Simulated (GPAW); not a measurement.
# HfMoC2 (P4/mmm) in GPAW: settings compared, part 2 of 2

GPAW 26.7.0. The steps go on from the part before.

## 4. Relaxation of cell and atoms, PBEsol+D4

The input, run.py:

```python
from ase import Atoms
from ase.calculators.mixing import SumCalculator
from ase.filters import FrechetCellFilter
from ase.io import write
from ase.optimize import BFGS
from dftd4.ase import DFTD4
from gpaw import GPAW, PW, setup_paths

setup_paths.insert(0, '.')

atoms = Atoms(['Hf', 'Mo', 'C', 'C'],
              cell=[[3.191423, 0.0, 0.0],
                    [0.0, 3.191423, 0.0],
                    [0.0, 0.0, 4.485164]],
              scaled_positions=[[0.0, 0.0, 0.0],
                                [0.5, 0.5, 0.5],
                                [0.5, 0.5, 0.0],
                                [0.0, 0.0, 0.5]],
              pbc=True)

calc = GPAW(mode=PW(800),
            xc='PBEsol',
            kpts={'size': (6, 6, 5), 'gamma': True},
            occupations={'name': 'fermi-dirac', 'width': 0.05},
            nbands=33,
            convergence={'density': 1e-05, 'forces': 0.0001},
            maxiter=150,
            txt='gpaw.txt')
atoms.calc = SumCalculator([calc, DFTD4(method='pbesol')])
opt = BFGS(FrechetCellFilter(atoms), trajectory='relax.traj', logfile='-')
done = opt.run(fmax=0.02, steps=60)
calc.write('gs.gpw')
write('result.traj', atoms)
print('Converged:', done)
print('Cell:', atoms.cell.cellpar().round(4))
print('Volume:', round(atoms.get_volume(), 4))
print(atoms.get_scaled_positions().round(5))
```

Potentials or basis: PAW data sets generated in the run's folder for this functional, pw.

Run with:

```sh
gpaw-setup -f PBEsol C Hf Mo
OMP_NUM_THREADS=1 python run.py
```

gpaw.txt:

```text
__  _  _
 | _ |_)|_||  |
 |__||  | ||/\| - 26.7.0

Input parameters:
  mode=PW(ecut=800.0),
  convergence={'density': 1e-05, 'forces': 0.0001},
  kpts=MonkhorstPack(size=(6, 6, 5), gamma=True),
  maxiter=150,
  nbands=33,
  occupations=Occupations(name='fermi-dirac', width=0.05),
  xc=XC(name='PBEsol')

Diagonalizing LCAO Hamiltonian
Converting LCAO to pw mode
   .-------.
  /|       |
 * |       |
 | |       |
 | |  Mo   |
 C |       |
 | .-------.
 |/   C   /
 Hf------*

Atoms  # Å, Bohr magnetons
|   | symbol |        x |        y |        z |    initial magnetic moments |
|---|--------|----------|----------|----------|-----------------------------|
| 0 |     Hf | 0.000000 | 0.000000 | 0.000000 | ( 0.0000,  0.0000,  0.0000) |
| 1 |     Mo | 1.595711 | 1.595711 | 2.242582 | ( 0.0000,  0.0000,  0.0000) |
| 2 |      C | 1.595711 | 1.595711 | 0.000000 | ( 0.0000,  0.0000,  0.0000) |
| 3 |      C | 0.000000 | 0.000000 | 2.242582 | ( 0.0000,  0.0000,  0.0000) |

Unit cell  # Å
| periodic |        x |        y |        z |  lengths |    angles |
|----------|----------|----------|----------|----------|-----------|
|      yes | 3.191423 | 0.000000 | 0.000000 | 3.191423 | 90.000000 |
|      yes | 0.000000 | 3.191423 | 0.000000 | 3.191423 | 90.000000 |
|      yes | 0.000000 | 0.000000 | 4.485164 | 4.485164 | 90.000000 |

Number of symmetries: 16
Symmetry operations  # r_c * U_cc + t_c -> r_c
|    | kind |            matrix            |
|----|------|------------------------------|
|  0 |  E   |  1, 0, 0,  0, 1, 0,  0, 0, 1 |
|  1 |  σ   |  1, 0, 0,  0, 1, 0,  0, 0,-1 |
|  2 |  σ   |  1, 0, 0,  0,-1, 0,  0, 0, 1 |
|  3 |  C2  |  1, 0, 0,  0,-1, 0,  0, 0,-1 |
|  4 |  σ   |  0, 1, 0,  1, 0, 0,  0, 0, 1 |
|  5 |  C2  |  0, 1, 0,  1, 0, 0,  0, 0,-1 |
|  6 |  C4  |  0, 1, 0, -1, 0, 0,  0, 0, 1 |
|  7 |  S4  |  0, 1, 0, -1, 0, 0,  0, 0,-1 |
|  8 |  C4  |  0,-1, 0,  1, 0, 0,  0, 0, 1 |
[... 166 lines left out ...]
SCF iterations
|iter     | |      energy | eigst |  dens |force |
|---------|-|-------------|-------|-------|------|
|iter:   1| |  -48.480007 | +0.26 |       |      |
[... 359 lines left out ...]
| 3 |      C | 0.000000 |  0.000000 |  2.213634 | ( 0.0000,  0.0000,  0.0000) |

Unit cell  # Å
| periodic |         x |         y |         z |  lengths |    angles |
|----------|-----------|-----------|-----------|----------|-----------|
|      yes |  3.151474 | -0.000000 | -0.000000 | 3.151474 | 90.000000 |
|      yes | -0.000000 |  3.151474 |  0.000000 | 3.151474 | 90.000000 |
|      yes | -0.000000 |  0.000000 |  4.427269 | 4.427269 | 90.000000 |

Number of symmetries: 16
Symmetry operations  # r_c * U_cc + t_c -> r_c
|    | kind |            matrix            |
|----|------|------------------------------|
|  0 |  E   |  1, 0, 0,  0, 1, 0,  0, 0, 1 |
|  1 |  σ   |  1, 0, 0,  0, 1, 0,  0, 0,-1 |
|  2 |  σ   |  1, 0, 0,  0,-1, 0,  0, 0, 1 |
|  3 |  C2  |  1, 0, 0,  0,-1, 0,  0, 0,-1 |
|  4 |  σ   |  0, 1, 0,  1, 0, 0,  0, 0, 1 |
|  5 |  C2  |  0, 1, 0,  1, 0, 0,  0, 0,-1 |
|  6 |  C4  |  0, 1, 0, -1, 0, 0,  0, 0, 1 |
|  7 |  S4  |  0, 1, 0, -1, 0, 0,  0, 0,-1 |
|  8 |  C4  |  0,-1, 0,  1, 0, 0,  0, 0, 1 |
[... 224 lines left out ...]
No gap
No difference between direct/indirect transitions

Stress tensor  # eV/Ang^3
|         x |         y |         z |
|-----------|-----------|-----------|
| -0.021541 |  0.000000 |  0.000000 |
|  0.000000 | -0.021541 |  0.000000 |
|  0.000000 |  0.000000 | -0.022062 |

Forces  # eV/Ang
|        x |       y |       z |
|----------|---------|---------|
| -0.00000 | 0.00000 | 0.00000 |  # Hf   0
|  0.00000 | 0.00000 | 0.00000 |  # Mo   1
|  0.00000 | 0.00000 | 0.00000 |  # C    2
|  0.00000 | 0.00000 | 0.00000 |  # C    3

Interpolating wave functions to new cell

       C    Mo

       Hf   C

Atoms  # Å, Bohr magnetons
|   | symbol |        x |         y |         z |    initial magnetic moments |
|---|--------|----------|-----------|-----------|-----------------------------|
| 0 |     Hf | 0.000000 | -0.000000 | -0.000000 | ( 0.0000,  0.0000,  0.0000) |
| 1 |     Mo | 1.576382 |  1.576382 |  2.214591 | ( 0.0000,  0.0000,  0.0000) |
| 2 |      C | 1.576382 |  1.576382 |  0.000000 | ( 0.0000,  0.0000,  0.0000) |
| 3 |      C | 0.000000 |  0.000000 |  2.214591 | ( 0.0000,  0.0000,  0.0000) |

Unit cell  # Å
| periodic |         x |         y |        z |  lengths |    angles |
|----------|-----------|-----------|----------|----------|-----------|
|      yes |  3.152764 | -0.000000 | 0.000000 | 3.152764 | 90.000000 |
|      yes | -0.000000 |  3.152764 | 0.000000 | 3.152764 | 90.000000 |
|      yes |  0.000000 |  0.000000 | 4.429183 | 4.429183 | 90.000000 |

Number of symmetries: 16
Symmetry operations  # r_c * U_cc + t_c -> r_c
|    | kind |            matrix            |
|----|------|------------------------------|
|  0 |  E   |  1, 0, 0,  0, 1, 0,  0, 0, 1 |
|  1 |  σ   |  1, 0, 0,  0, 1, 0,  0, 0,-1 |
|  2 |  σ   |  1, 0, 0,  0,-1, 0,  0, 0, 1 |
|  3 |  C2  |  1, 0, 0,  0,-1, 0,  0, 0,-1 |
|  4 |  σ   |  0, 1, 0,  1, 0, 0,  0, 0, 1 |
|  5 |  C2  |  0, 1, 0,  1, 0, 0,  0, 0,-1 |
|  6 |  C4  |  0, 1, 0, -1, 0, 0,  0, 0, 1 |
|  7 |  S4  |  0, 1, 0, -1, 0, 0,  0, 0,-1 |
|  8 |  C4  |  0,-1, 0,  1, 0, 0,  0, 0, 1 |
[... 221 lines left out ...]
No gap
No difference between direct/indirect transitions

Stress tensor  # eV/Ang^3
|         x |         y |         z |
|-----------|-----------|-----------|
| -0.019157 |  0.000000 |  0.000000 |
|  0.000000 | -0.019157 |  0.000000 |
|  0.000000 |  0.000000 | -0.019552 |

Forces  # eV/Ang
|       x |        y |       z |
|---------|----------|---------|
| 0.00000 |  0.00000 | 0.00000 |  # Hf   0
| 0.00000 |  0.00000 | 0.00000 |  # Mo   1
| 0.00000 | -0.00000 | 0.00000 |  # C    2
| 0.00000 |  0.00000 | 0.00000 |  # C    3

# Writing to gs.gpw (mode='')
```

Run time: 2.7 min. Hardware: 1 thread of Intel Xeon Platinum 8488C (Sapphire Rapids), shared host; peak memory 0.28 GiB.

Results:

```yaml
Free_energy: -41.9816 eV
Relaxed_volume: 11.01 Å³/atom
Relaxed_cell: a = 3.153 Å, b = 3.153 Å, c = 4.429 Å, α = 90.00°, β = 90.00°, γ = 90.00°
Space_group_after_relaxing_to_0.05_Å: P4/mmm (No. 123)
Energy_gained_by_relaxing: 13.2 meV/atom
Ionic_steps: 4
Pressure_after_relaxing: 0.0 GPa
Band_gap_on_the_k_mesh: none (metal or under the smearing width)
Dispersion_energy_per_atom: -0.207 eV
```

The path:
```csv
step,energy change (eV),largest force (eV/Å),pressure (GPa),volume (Å³)
1,0.0000,0.0000,-10.41,45.68
2,-0.0206,0.0000,-8.31,45.32
3,-0.0527,0.0000,0.37,43.97
4,-0.0529,0.0000,-0.01,44.03
```

Final structure:
```yaml
crystal:
  lattice:
    - [3.15276, 0.00000, 0.00000]
    - [0.00000, 3.15276, 0.00000]
    - [0.00000, 0.00000, 4.42918]
  atoms:
    - { symbol: Hf, position: [0.00000, 0.00000, 0.00000] }
    - { symbol: Mo, position: [0.50000, 0.50000, 0.50000] }
    - { symbol: C, position: [0.50000, 0.50000, 0.00000] }
    - { symbol: C, position: [0.00000, 0.00000, 0.50000] }
```

Caveat: the real-space grid changes only in steps as the cell moves; pairwise dispersion overbinds metals, which lowers pressure and volume.

## 5. Summary

| level | gap on the mesh (eV) | pressure (GPa) | relaxed volume (Å³/atom) |
| --- | --- | --- | --- |
| PBEsol+D3(BJ) | none | 0.0 | 10.90 |
| PBEsol+D3(BJ)+ATM | none | 0.0 | 10.95 |
| PBEsol+D4 | none | 0.0 | 11.01 |

Alike in all rows: task relaxation of cell and atoms; potentials or basis PAW data sets generated in the run's folder for this functional, pw; no spin polarisation; cell relaxed; k mesh 6 × 6 × 5; cutoff (eV) 800; smearing fermi-dirac 0.05 eV.

Caveats: the real-space grid changes only in steps as the cell moves; pairwise dispersion overbinds metals, which lowers pressure and volume.

Absolute energies hang on the potentials; compare differences alone.
